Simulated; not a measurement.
# Li3Mg(011) (Imm2 bulk, slab 12 Å thick): what a tunnelling microscope would see

Aim: relax Li3Mg(011) (Imm2 bulk, slab 12 Å thick), then simulate its STM images at several biases.

Program: an electronic-structure code. Level of theory: DFT PBE, scalar-relativistic, plane waves, PAW. These are calculated values, not measurements.

**1. Starting point**

Symmetry: Cm, No. 8, monoclinic system. The conventional cell has a = 11.286 Å, b = 3.096 Å, c = 30.049 Å, α = 90.00°, β = 90.00°, γ = 90.00°. Li (site symmetry m) has 2 Mg at 3.04 Å and 6 Li at 3.06 to 3.10 Å in its first shell of neighbours. Li (site symmetry m) is surrounded by 2 Mg at 3.05 Å and 7 Li at 3.06 to 3.10 Å. Mg (site symmetry m) is surrounded by 10 Li at 3.04 to 3.07 Å and 2 Mg at 3.10 Å. Li (site symmetry m) is surrounded by 3 Mg at 3.05 to 3.07 Å and 9 Li at 3.06 to 3.10 Å. Li (site symmetry m) is surrounded by 4 Mg at 3.04 to 3.07 Å and 8 Li at 3.06 to 3.10 Å. Only part of the 12 independent sites is listed.

Coordinates:

```cif
data_structure
_symmetry_space_group_name_H-M 'P 1'
_symmetry_Int_Tables_number 1
_cell_length_a 3.0962
_cell_length_b 5.8514
_cell_length_c 30.0494
_cell_angle_alpha 90.000
_cell_angle_beta 90.000
_cell_angle_gamma 105.341
_cell_volume 525.00
loop_
_atom_site_label
_atom_site_type_symbol
_atom_site_fract_x
_atom_site_fract_y
_atom_site_fract_z
_atom_site_occupancy
Li1 Li 0.75408 0.50817 0.29951 1
Li2 Li 0.02270 0.04540 0.31294 1
Mg1 Mg 0.36245 0.72490 0.37660 1
Li3 Li 0.63209 0.26417 0.39039 1
Li4 Li 0.97202 0.94405 0.45456 1
Li5 Li 0.24064 0.48128 0.46799 1
Mg2 Mg 0.58039 0.16078 0.53166 1
Li6 Li 0.85003 0.70005 0.54544 1
Li7 Li 0.18996 0.37993 0.60961 1
Li8 Li 0.45858 0.91716 0.62305 1
Mg3 Mg 0.79833 0.59666 0.68671 1
Li9 Li 0.06797 0.13593 0.70049 1
```

Slab cut from the bulk at the bulk's listed lattice constants, lower half held.

**2. Relaxing the atoms**

File input.yaml:

```yaml
crystal:
  lattice:
    - [3.09617732, 0.0, 0.0]
    - [-1.54808866, 5.64286658, 0.0]
    - [0.0, 0.0, 30.0494204514]
  atoms:
    - { symbol: Li, position: [0.75408308, 0.50816616, 0.2995066083] }
    - { symbol: Li, position: [0.02270111, 0.04540222, 0.3129408884] }
    - { symbol: Mg, position: [0.36244997, 0.72489993, 0.3766042489] }
    - { symbol: Li, position: [0.63208578, 0.26417155, 0.3903856691] }
    - { symbol: Li, position: [0.97202365, 0.94404731, 0.4545604696] }
    - { symbol: Li, position: [0.24064168, 0.48128336, 0.4679947497] }
    - { symbol: Mg, position: [0.58039054, 0.16078108, 0.5316581103] }
    - { symbol: Li, position: [0.85002635, 0.7000527, 0.5454395304] }
    - { symbol: Li, position: [0.18996423, 0.37992845, 0.6096143309] }
    - { symbol: Li, position: [0.45858225, 0.91716451, 0.6230486211] }
    - { symbol: Mg, position: [0.79833111, 0.59666223, 0.6867119816] }
    - { symbol: Li, position: [0.06796692, 0.13593385, 0.7004933917] }
basis:
  ecutwfc: 420.0
  fft_grid_basis: typed
kpoints:
  mp_grid: { grid: [9, 5, 1] }
hamiltonian:
  xc: pbe
  pseudopotentials: { kind: paw }
scf:
  occupations: { method: gaussian, width: 0.1 }
output:
  forces: true
  eigenvalues: true
efield:
  axis: 3
  dipole_correction: true
  ramp_width: 0.04
relax:
  adjacent_minimum: "off"
  f_tol: 0.04
  max_steps: 40
  constraints: [{ sites: [0, 1, 2, 3, 4, 5] }]
```

Run with:

```console
> dft run input.yaml --threads 1 --pin off --max-ram 2211MiB --backend cpu --events-out ev --progress --plain --runs-dir out
```

Standard output:

```text
Warning: crystal.symmetry: narrowed to the stabiliser of the k-point mesh — unitary ops 2 → 1; excluded 1 operation that carries a point of the 9×5×1 mesh (shift [0, 0, 0]) off the mesh (the run samples exactly the mesh kpoints.mp_grid names, as under crystal.symmetry.detect: false, and its converged state has the mesh's symmetry, not the crystal's; ε∞, the Born charges and the force constants of a linear response (`dielectric:` by the response, `phonons.method: dfpt`) are averaged over those of the crystal's operations that the state keeps within a tolerance, where `mesh_tensors`, `unaveraged_element` or `gamma_mean_max_change_ev_ang2` stands beside them; a row that `dielectric.field_direction` solves alone is averaged likewise, with nothing beside; a Γ-centred mesh of equal divisions is mapped onto itself by every operation and keeps the whole group, as does a half-shifted one under kpoints.further_shifts: images)
Warning: RAYON_NUM_THREADS=1 ignored (pool sized by the plan → 1); use --threads N
Engine: dft, aarch64-unknown-linux-gnu
Pseudopotentials: kind: paw
Pseudopotential: Li, paw, valence charge 3, recommended cutoff 420 eV (normal), Li.paw
Pseudopotential: Mg, paw, valence charge 10, recommended cutoff 420 eV (normal), Mg.paw
Functional definition: PBE
  parameter kappa = 0.804
  parameter beta = 0.06672455060314922
  exchange = pbe_x(kappa = kappa, mu = beta*pi^2/3)
  correlation = pbe_c(beta = beta)
Crystal: 12 atoms, lattice volume = 525.003 Å³
Basis set: ecut = 420 eV, 10227 PW (Γ), exchange–correlation on 48×80×432 points (8 copies of the dense FFT grid, shifted against one another)
Bands: 41, of which v1, the nominal top of the filled ones, is band 29 counted from 1 (28 counted from 0)
Symmetry: 1 space group operations
k-points: 23 of 45 (time reversal used)
Non-local potential: Li, projectors of the file, l = 0: 3, l = 1: 2, l = 2: 1
Non-local potential: Mg, projectors of the file, l = 0: 3, l = 1: 2, l = 2: 1
PAW form: soft (Blöchl's): semilocal exchange-correlation on the pseudo side does not see the compensation charge
PAW one-centre angular grid: Li, 110 points (default); XC on 64 Gauss nodes
PAW one-centre angular grid: Mg, 110 points (default); XC on 64 Gauss nodes
Initial density: superposition of atomic densities (neutral atoms: chi_scale 0, normalization atom), corrected by the library's trained network
Initial wavefunctions: pseudopotential atomic-orbital guess
Functional: x = pbe(κ = 0.804, μ = 0.2195149727645171), c = pbe(β = 0.06672455060314922)
SCF iter   1: F=—  HF=-7612.774324 eV  |F-HF|=—  |Δ(HF+E_count)|=         —  Δρ=1.79e-3  dr2=1.01e0  ethr=1.77e-3  p=0.006 e·Å  D=1.95e-3 V/Å  ΔV_dip=-0.06 eV  dr2_dipole=4.04e-1  V_vac-E_F(+/−)=3.07/3.13 eV  ⟨swp⟩=13.0  Hψ=5797  notcnv=0  defer=5
efield: sawtooth ramp at fractional position 0.9800 (placed from the atoms, in the widest stretch of the axis that holds none; the zero of the levels goes with the place), width 0.0400; the density the first Hamiltonian is built on has a dipole p = 0.006 e·Å; the dipole correction subtracts the counter field D = 1.95e-3 V/Å, which shifts the + side's vacuum level by -0.06 eV against the − side's; the planar-averaged density in the ramp window peaks in size at 7.9e-6 e/Å³
preconditioner: auto → LDOS  [metal: Δε(μ)=0.071 eV  Ē_g=4.070 eV  σ=0.100 eV  W_gap=0.37  n_scr=48 (ndim 8)  ℏωp=6.3 eV  f_vac=0.469  D(μ)=5.50/eV (n_scr^D=26)  β→1.0]
SCF iter   2: F=—  HF=-7612.745313 eV  |F-HF|=—  |Δ(HF+E_count)|=   2.90e-2  Δρ=5.58e-4  dr2=4.11e-2  ethr=1.77e-3  p=-0.020 e·Å  D=-6.97e-3 V/Å  ΔV_dip=0.21 eV  dr2_dipole=1.78e-2  V_vac-E_F(+/−)=3.41/3.20 eV  ⟨swp⟩=1.2  Hψ=1138  notcnv=0  defer=31
SCF iter   3: F=—  HF=-7612.744964 eV  |F-HF|=—  |Δ(HF+E_count)|=   3.49e-4  Δρ=1.30e-4  dr2=5.47e-4  ethr=7.21e-5  p=-0.018 e·Å  D=-6.28e-3 V/Å  ΔV_dip=0.19 eV  dr2_dipole=1.56e-4  V_vac-E_F(+/−)=3.39/3.20 eV  ⟨swp⟩=1.2  Hψ=824  notcnv=0  defer=60
SCF iter   4: F=—  HF=-7612.745025 eV  |F-HF|=—  |Δ(HF+E_count)|=   6.16e-5  Δρ=3.26e-5  dr2=2.25e-5  ethr=9.60e-7  p=-0.019 e·Å  D=-6.62e-3 V/Å  ΔV_dip=0.20 eV  dr2_dipole=3.03e-7  V_vac-E_F(+/−)=3.40/3.20 eV  ⟨swp⟩=2.0  Hψ=962  notcnv=0  defer=60
iter 5 did not close the SCF: its close was put off for the readings that it lacked (scf_convergence_deferred on its scf_iter line)
SCF iter   5: F=-7612.745032 eV  HF=-7612.745032 eV  |F-HF|=2.02e-7  |Δ(HF+E_count)|=   6.50e-6  Δρ=1.04e-5  dr2=1.79e-6  ethr=3.95e-8  p=-0.020 e·Å  D=-6.76e-3 V/Å  ΔV_dip=0.20 eV  dr2_dipole=5.17e-8  V_vac-E_F(+/−)=3.41/3.20 eV  ⟨swp⟩=2.0  Hψ=968  notcnv=0  defer=60
SCF iter   6: F=-7612.745032 eV  HF=-7612.745032 eV  |F-HF|=1.54e-8  |Δ(HF+E_count)|=   7.19e-7  Δρ=3.58e-6  dr2=1.76e-7  ethr=3.15e-9  p=-0.020 e·Å  D=-6.77e-3 V/Å  ΔV_dip=0.20 eV  dr2_dipole=6.36e-10  V_vac-E_F(+/−)=3.41/3.20 eV  ⟨swp⟩=13.5  Hψ=4097  notcnv=0
SCF 1 converged in 6 iterations: F = -7612.745032 eV  dr2 = 1.76e-7
relax step   1: F+E_penalty+E_count = -7612.74503244 eV  Δ(F+E_penalty+E_count) = +0.000e0 eV  max|allowed force component| = 7.883e-2 eV/Å  Δτ_max = 0.0000 Å  (6 SCF iters, dr2 threshold 4.00e-5 eV, accepted)
Initial density: handed on by an earlier stage of this run
Initial wavefunctions: those handed on with the density
iter 1 solved again at ethr=7.49e-5 eV; its pass at ethr=3.10e-3 eV (dr2=4.27e-2 eV) is discarded
SCF iter   1: F=—  HF=-7612.757972 eV  |F-HF|=—  |Δ(HF+E_count)|=         —  Δρ=8.63e-4  dr2=4.47e-2  ethr=7.49e-5  p=-0.020 e·Å  D=-6.77e-3 V/Å  ΔV_dip=0.20 eV  dr2_dipole=2.37e-5  V_vac-E_F(+/−)=3.41/3.21 eV  ⟨swp⟩=1.3  Hψ=3309  notcnv=0  defer=65
efield: sawtooth ramp at fractional position 0.9800 (handed on by an earlier solve), width 0.0400; the density the first Hamiltonian is built on has a dipole p = -0.020 e·Å; the dipole correction subtracts the counter field D = -6.77e-3 V/Å, which shifts the + side's vacuum level by +0.20 eV against the − side's; the planar-averaged density in the ramp window peaks in size at 1.1e-6 e/Å³
preconditioner: auto → LDOS  [metal: Δε(μ)=0.036 eV  Ē_g=4.097 eV  σ=0.100 eV  W_gap=0.20  n_scr=48 (ndim 8)  ℏωp=6.3 eV  f_vac=0.472  D(μ)=5.80/eV (n_scr^D=30)  β→1.0]
SCF iter   2: F=—  HF=-7612.752423 eV  |F-HF|=—  |Δ(HF+E_count)|=   5.55e-3  Δρ=3.17e-4  dr2=9.65e-4  ethr=7.49e-5  p=-0.014 e·Å  D=-4.76e-3 V/Å  ΔV_dip=0.14 eV  dr2_dipole=6.61e-6  V_vac-E_F(+/−)=3.35/3.20 eV  ⟨swp⟩=2.0  Hψ=939  notcnv=0  defer=65
SCF iter   3: F=—  HF=-7612.752763 eV  |F-HF|=—  |Δ(HF+E_count)|=   3.41e-4  Δρ=8.60e-5  dr2=2.67e-4  ethr=1.69e-6  p=-0.015 e·Å  D=-5.02e-3 V/Å  ΔV_dip=0.15 eV  dr2_dipole=1.80e-5  V_vac-E_F(+/−)=3.35/3.20 eV  ⟨swp⟩=2.0  Hψ=1208  notcnv=0  defer=65
SCF iter   4: F=—  HF=-7612.752763 eV  |F-HF|=—  |Δ(HF+E_count)|=   1.50e-7  Δρ=2.49e-5  dr2=2.20e-5  ethr=4.69e-7  p=-0.015 e·Å  D=-5.02e-3 V/Å  ΔV_dip=0.15 eV  dr2_dipole=1.08e-6  V_vac-E_F(+/−)=3.35/3.20 eV  ⟨swp⟩=1.9  Hψ=870  notcnv=0  defer=65
SCF iter   5: F=—  HF=-7612.752762 eV  |F-HF|=—  |Δ(HF+E_count)|=   1.19e-6  Δρ=6.36e-6  dr2=3.48e-7  ethr=3.85e-8  p=-0.015 e·Å  D=-5.00e-3 V/Å  ΔV_dip=0.15 eV  dr2_dipole=7.87e-9  V_vac-E_F(+/−)=3.35/3.20 eV  ⟨swp⟩=2.0  Hψ=973  notcnv=0  defer=65
iter 6 did not close the SCF: its close was put off until two iterations running show no level that it waits for move by more than its bar (scf_convergence_deferred on its scf_iter line)
SCF iter   6: F=-7612.752762 eV  HF=-7612.752762 eV  |F-HF|=4.33e-8  |Δ(HF+E_count)|=   1.14e-7  Δρ=2.44e-6  dr2=5.02e-8  ethr=1.75e-10  p=-0.015 e·Å  D=-5.00e-3 V/Å  ΔV_dip=0.15 eV  dr2_dipole=1.00e-8  V_vac-E_F(+/−)=3.35/3.20 eV  ⟨swp⟩=13.7  Hψ=4600  notcnv=0
iter 7 did not close the SCF: its close was put off until two iterations running show no level that it waits for move by more than its bar (scf_convergence_deferred on its scf_iter line)
SCF iter   7: F=-7612.752762 eV  HF=-7612.752762 eV  |F-HF|=1.95e-9  |Δ(HF+E_count)|=  7.59e-10  Δρ=3.52e-7  dr2=2.04e-9  ethr=8.80e-11  p=-0.015 e·Å  D=-5.01e-3 V/Å  ΔV_dip=0.15 eV  dr2_dipole=5.71e-13  V_vac-E_F(+/−)=3.35/3.20 eV  ⟨swp⟩=3.1  Hψ=2764  notcnv=0
SCF iter   8: F=-7612.752762 eV  HF=-7612.752762 eV  |F-HF|=1.32e-10  |Δ(HF+E_count)|=   2.63e-9  Δρ=9.50e-8  dr2=1.25e-10  ethr=3.58e-12  p=-0.015 e·Å  D=-5.01e-3 V/Å  ΔV_dip=0.15 eV  dr2_dipole=4.06e-14  V_vac-E_F(+/−)=3.35/3.20 eV  ⟨swp⟩=2.8  Hψ=2246  notcnv=0
SCF 2 converged in 8 iterations: F = -7612.752762 eV  dr2 = 1.25e-10
relax step   2: F+E_penalty+E_count = -7612.75276202 eV  Δ(F+E_penalty+E_count) = -7.730e-3 eV  max|allowed force component| = 2.803e-2 eV/Å  Δτ_max = 0.0891 Å  (8 SCF iters, accepted)
SCF iter   1: F=—  HF=-7612.753594 eV  |F-HF|=—  |Δ(HF+E_count)|=         —  Δρ=2.97e-4  dr2=9.82e-3  ethr=1.54e-4  p=-0.015 e·Å  D=-5.01e-3 V/Å  ΔV_dip=0.15 eV  dr2_dipole=6.12e-3  V_vac-E_F(+/−)=3.36/3.21 eV  ⟨swp⟩=3.1  Hψ=1850  notcnv=0  defer=127
efield: sawtooth ramp at fractional position 0.9800 (handed on by an earlier solve), width 0.0400; the density the first Hamiltonian is built on has a dipole p = -0.015 e·Å; the dipole correction subtracts the counter field D = -5.01e-3 V/Å, which shifts the + side's vacuum level by +0.15 eV against the − side's; the planar-averaged density in the ramp window peaks in size at 1.0e-6 e/Å³
preconditioner: auto → LDOS  [metal: Δε(μ)=0.041 eV  Ē_g=4.097 eV  σ=0.100 eV  W_gap=0.22  n_scr=48 (ndim 8)  ℏωp=6.3 eV  f_vac=0.472  D(μ)=5.85/eV (n_scr^D=30)  β→1.0]
SCF iter   2: F=—  HF=-7612.753965 eV  |F-HF|=—  |Δ(HF+E_count)|=   3.71e-4  Δρ=1.75e-4  dr2=1.18e-2  ethr=1.72e-5  p=-0.011 e·Å  D=-3.95e-3 V/Å  ΔV_dip=0.12 eV  dr2_dipole=8.14e-3  V_vac-E_F(+/−)=3.33/3.21 eV  ⟨swp⟩=1.0  Hψ=1127  notcnv=0  defer=127
SCF iter   3: F=—  HF=-7612.753821 eV  |F-HF|=—  |Δ(HF+E_count)|=   1.44e-4  Δρ=6.88e-5  dr2=1.48e-3  ethr=1.72e-5  p=-0.013 e·Å  D=-4.44e-3 V/Å  ΔV_dip=0.13 eV  dr2_dipole=1.00e-3  V_vac-E_F(+/−)=3.34/3.21 eV  ⟨swp⟩=1.0  Hψ=816  notcnv=0  defer=127
SCF iter   4: F=—  HF=-7612.753804 eV  |F-HF|=—  |Δ(HF+E_count)|=   1.73e-5  Δρ=1.51e-5  dr2=5.34e-5  ethr=2.59e-6  p=-0.014 e·Å  D=-4.74e-3 V/Å  ΔV_dip=0.14 eV  dr2_dipole=3.90e-5  V_vac-E_F(+/−)=3.35/3.20 eV  ⟨swp⟩=1.0  Hψ=816  notcnv=0  defer=127
SCF iter   5: F=—  HF=-7612.753839 eV  |F-HF|=—  |Δ(HF+E_count)|=   3.53e-5  Δρ=5.10e-6  dr2=6.15e-6  ethr=9.37e-8  p=-0.014 e·Å  D=-4.69e-3 V/Å  ΔV_dip=0.14 eV  dr2_dipole=4.40e-6  V_vac-E_F(+/−)=3.35/3.20 eV  ⟨swp⟩=1.5  Hψ=837  notcnv=0  defer=127
SCF iter   6: F=-7612.753839 eV  HF=-7612.753839 eV  |F-HF|=4.16e-8  |Δ(HF+E_count)|=   7.14e-8  Δρ=1.23e-6  dr2=3.85e-8  ethr=1.75e-10  p=-0.014 e·Å  D=-4.67e-3 V/Å  ΔV_dip=0.14 eV  dr2_dipole=2.18e-8  V_vac-E_F(+/−)=3.35/3.20 eV  ⟨swp⟩=12.5  Hψ=4681  notcnv=0
SCF 3 converged in 6 iterations: F = -7612.753839 eV  dr2 = 3.85e-8
relax step   3: F+E_penalty+E_count = -7612.75383886 eV  Δ(F+E_penalty+E_count) = -1.077e-3 eV  max|allowed force component| = 6.797e-3 eV/Å  Δτ_max = 0.0424 Å  (6 SCF iters, accepted)
SCF converged after 6 iterations
Free energy (F): -7612.753839 eV
Harris-Foulkes:  -7612.753839 eV  (|F-HF|=4.16e-8)
Internal energy: -7612.724663 eV  (E = F + TS)
E sigma→0 (E₀):  -7612.739251 eV
Entropy (-TS):   -0.029176 eV (-2.431 meV/atom)
Fermi energy:    -0.575777 eV
Dipole field:    D = -0.004546 V/Å  (p = -0.013190 e·Å, saw-weighted, corrected)
Work function:   Φ+ = 3.3430 eV   Φ− = 3.2064 eV
Levels:          The Fermi level and band energies are counted from a zero that moves with the ramp; work functions are not
--- Per-component energies (eV) ---
  E_band       = -2121.264938
  E_kinetic    = 414.323209
  E_local      = -31954.459071  (includes V_loc(G=0)·N_el)
  E_nonlocal   = -11.533228
  E_hartree    = 14927.286941
  E_xc         = -174.711030
  E_vxc        = -225.084406  (∫ρ·V_xc dr)
  E_paw        = -1066.926905  (= ΣΔE_a)
  E_vpaw       = -199.167144  (= ΣTr[D̂ρ^β])
  E_aug_tail   = 0.000097  (compensation charges beyond the density's cutoff)
  E_efield     = 0.000030  (sawtooth field / dipole correction)
  E_vefield    = 0.084552  (∫n·V_field dr)
  E_ewald      = 10253.295295
  E_smearing   = -0.029176  (= −TS)
  E_closure    = -0.000000  (closes the sum)
  Σ components = -7612.753839   (vs F -7612.753839, Δ=0.00e0)
--- Forces (eV/Å), atoms counted from 1 ---
  atom   1  Li    -0.00146600     0.06818220     0.04258249
  atom   2  Li    -0.00088161    -0.03238644     0.04844613
  atom   3  Mg    -0.00285215     0.00837745     0.00729421
  atom   4  Li     0.00252752    -0.02972276    -0.04489739
  atom   5  Li     0.00240733    -0.02798820    -0.03263148
  atom   6  Li     0.00035817     0.02248023    -0.01741607
  atom   7  Mg     0.00002453    -0.00128618     0.00087755
  atom   8  Li     0.00007255     0.00165828     0.00077936
  atom   9  Li    -0.00009467    -0.00072378    -0.00504680
  atom  10  Li     0.00016807    -0.00295568     0.00133176
  atom  11  Mg     0.00021348    -0.00679657    -0.00139772
  atom  12  Li    -0.00047763     0.00116801     0.00003146
  max |Σ_I F_I| component: 4.65e-5 eV/Å
--- Band table (eV; the first three rows and the last of 23) ---
  k-point 0: bands = ["-76.6249", "-76.4354", "-76.3945", "-47.6269", "-47.5882", "-47.3538", "-46.9924", "-46.9832", "-46.9603", "-46.9122", "-46.9055", "-46.8830", "-43.4032", "-43.3728", "-43.3514", "-43.1918", "-43.1886", "-43.1765", "-43.1523", "-43.1467", "-43.1354", "-5.2751", "-4.9968", "-4.6122", "-2.8590", "-2.0255", "-1.2086", "-1.1046", "-1.0662", "-0.9452", "-0.7848", "-0.4867", "-0.4235", "-0.0705", "1.2138", "1.9459", "2.1888", "2.4235", "2.5202", "2.8034", "3.1223"]
  k-point 1: bands = ["-76.6249", "-76.4354", "-76.3945", "-47.6269", "-47.5882", "-47.3538", "-46.9923", "-46.9832", "-46.9602", "-46.9122", "-46.9052", "-46.8833", "-43.4032", "-43.3727", "-43.3514", "-43.1918", "-43.1886", "-43.1765", "-43.1523", "-43.1467", "-43.1354", "-5.1497", "-4.8826", "-4.5229", "-2.7544", "-2.3822", "-2.1242", "-1.8362", "-1.5567", "-0.8581", "-0.6436", "-0.0994", "0.1596", "0.4621", "1.8283", "1.9258", "2.2632", "2.4603", "2.5918", "2.7302", "3.1672"]
  k-point 2: bands = ["-76.6249", "-76.4354", "-76.3945", "-47.6269", "-47.5882", "-47.3538", "-46.9921", "-46.9833", "-46.9602", "-46.9124", "-46.9049", "-46.8837", "-43.4032", "-43.3727", "-43.3514", "-43.1918", "-43.1886", "-43.1765", "-43.1523", "-43.1467", "-43.1354", "-4.8240", "-4.6417", "-4.4123", "-3.0859", "-2.9530", "-2.6288", "-2.2279", "-1.5836", "-1.3124", "-0.6437", "-0.1152", "0.5111", "0.6875", "1.4524", "2.5415", "2.6493", "3.0319", "3.1787", "3.6745", "3.8211"]
  k-point 22: bands = ["-76.6234", "-76.4340", "-76.3931", "-47.6219", "-47.5833", "-47.3488", "-46.9856", "-46.9792", "-46.9550", "-46.9073", "-46.8996", "-46.8789", "-43.4012", "-43.3737", "-43.3707", "-43.1990", "-43.1898", "-43.1865", "-43.1580", "-43.1503", "-43.1447", "-2.6168", "-2.3108", "-1.8383", "-0.7620", "-0.4943", "-0.4113", "-0.0848", "0.2147", "0.2473", "0.5543", "0.9284", "1.4639", "1.7102", "1.9135", "2.1204", "2.2109", "2.3776", "2.4635", "2.6922", "2.8048"]
--- Relaxed structure (3 steps of the walk, 3 accepted, 0 SCFs on fresh bases) ---
  F+E_penalty+E_count = -7612.75383886 eV   max|allowed force component| = 6.797e-3 eV/Å
  atoms:
    - { symbol: Li, position: [0.7540830799999998, 0.5081661599999999, 0.2995066083] }
    - { symbol: Li, position: [0.02270110999999993, 0.04540221999999999, 0.31294088839999995] }
    - { symbol: Mg, position: [0.36244996499999993, 0.7248999299999999, 0.37660424889999994] }
    - { symbol: Li, position: [0.632085775, 0.2641715499999999, 0.3903856691] }
    - { symbol: Li, position: [0.9720236549999999, 0.9440473099999999, 0.4545604696] }
    - { symbol: Li, position: [0.24064167999999994, 0.4812833599999999, 0.4679947497] }
    - { symbol: Mg, position: [0.5764656986408846, 0.15195174014005075, 0.5313087074323476] }
    - { symbol: Li, position: [0.8455620698506355, 0.6895691575865253, 0.5473472723995122] }
    - { symbol: Li, position: [0.18403059374638278, 0.36631279924613824, 0.6090530638359184] }
    - { symbol: Li, position: [0.4592736606346683, 0.9173030495125086, 0.622173545270691] }
    - { symbol: Mg, position: [0.7961912685314081, 0.590241096891039, 0.6828635397188806] }
    - { symbol: Li, position: [0.06039058728962474, 0.1205416705987045, 0.6996061984795122] }
```

Wall time 4.5 min (1 thread of Arm Neoverse N1, shared host); peak memory 0.77 GiB.

The steps of the relaxation:

```csv
step,energy from step 1 (eV/cell),largest force component (eV/Å)
1,0.0000,0.0788
2,-0.0077,0.0280
3,-0.0088,0.0068
```

Step 1 is the start.

A dipole layer in the vacuum cancels the field that periodic copies would set up if the slab's two faces differ.

Atoms 1, 2, 3, 4, 5, 6 (counted from 1; the input counts from 0) are held at their places.

This gives work function 3.34 eV (top face), 3.21 eV (bottom face); dipole along +c -0.013 e·Å per cell.

(Continued in part 2 of 2.)
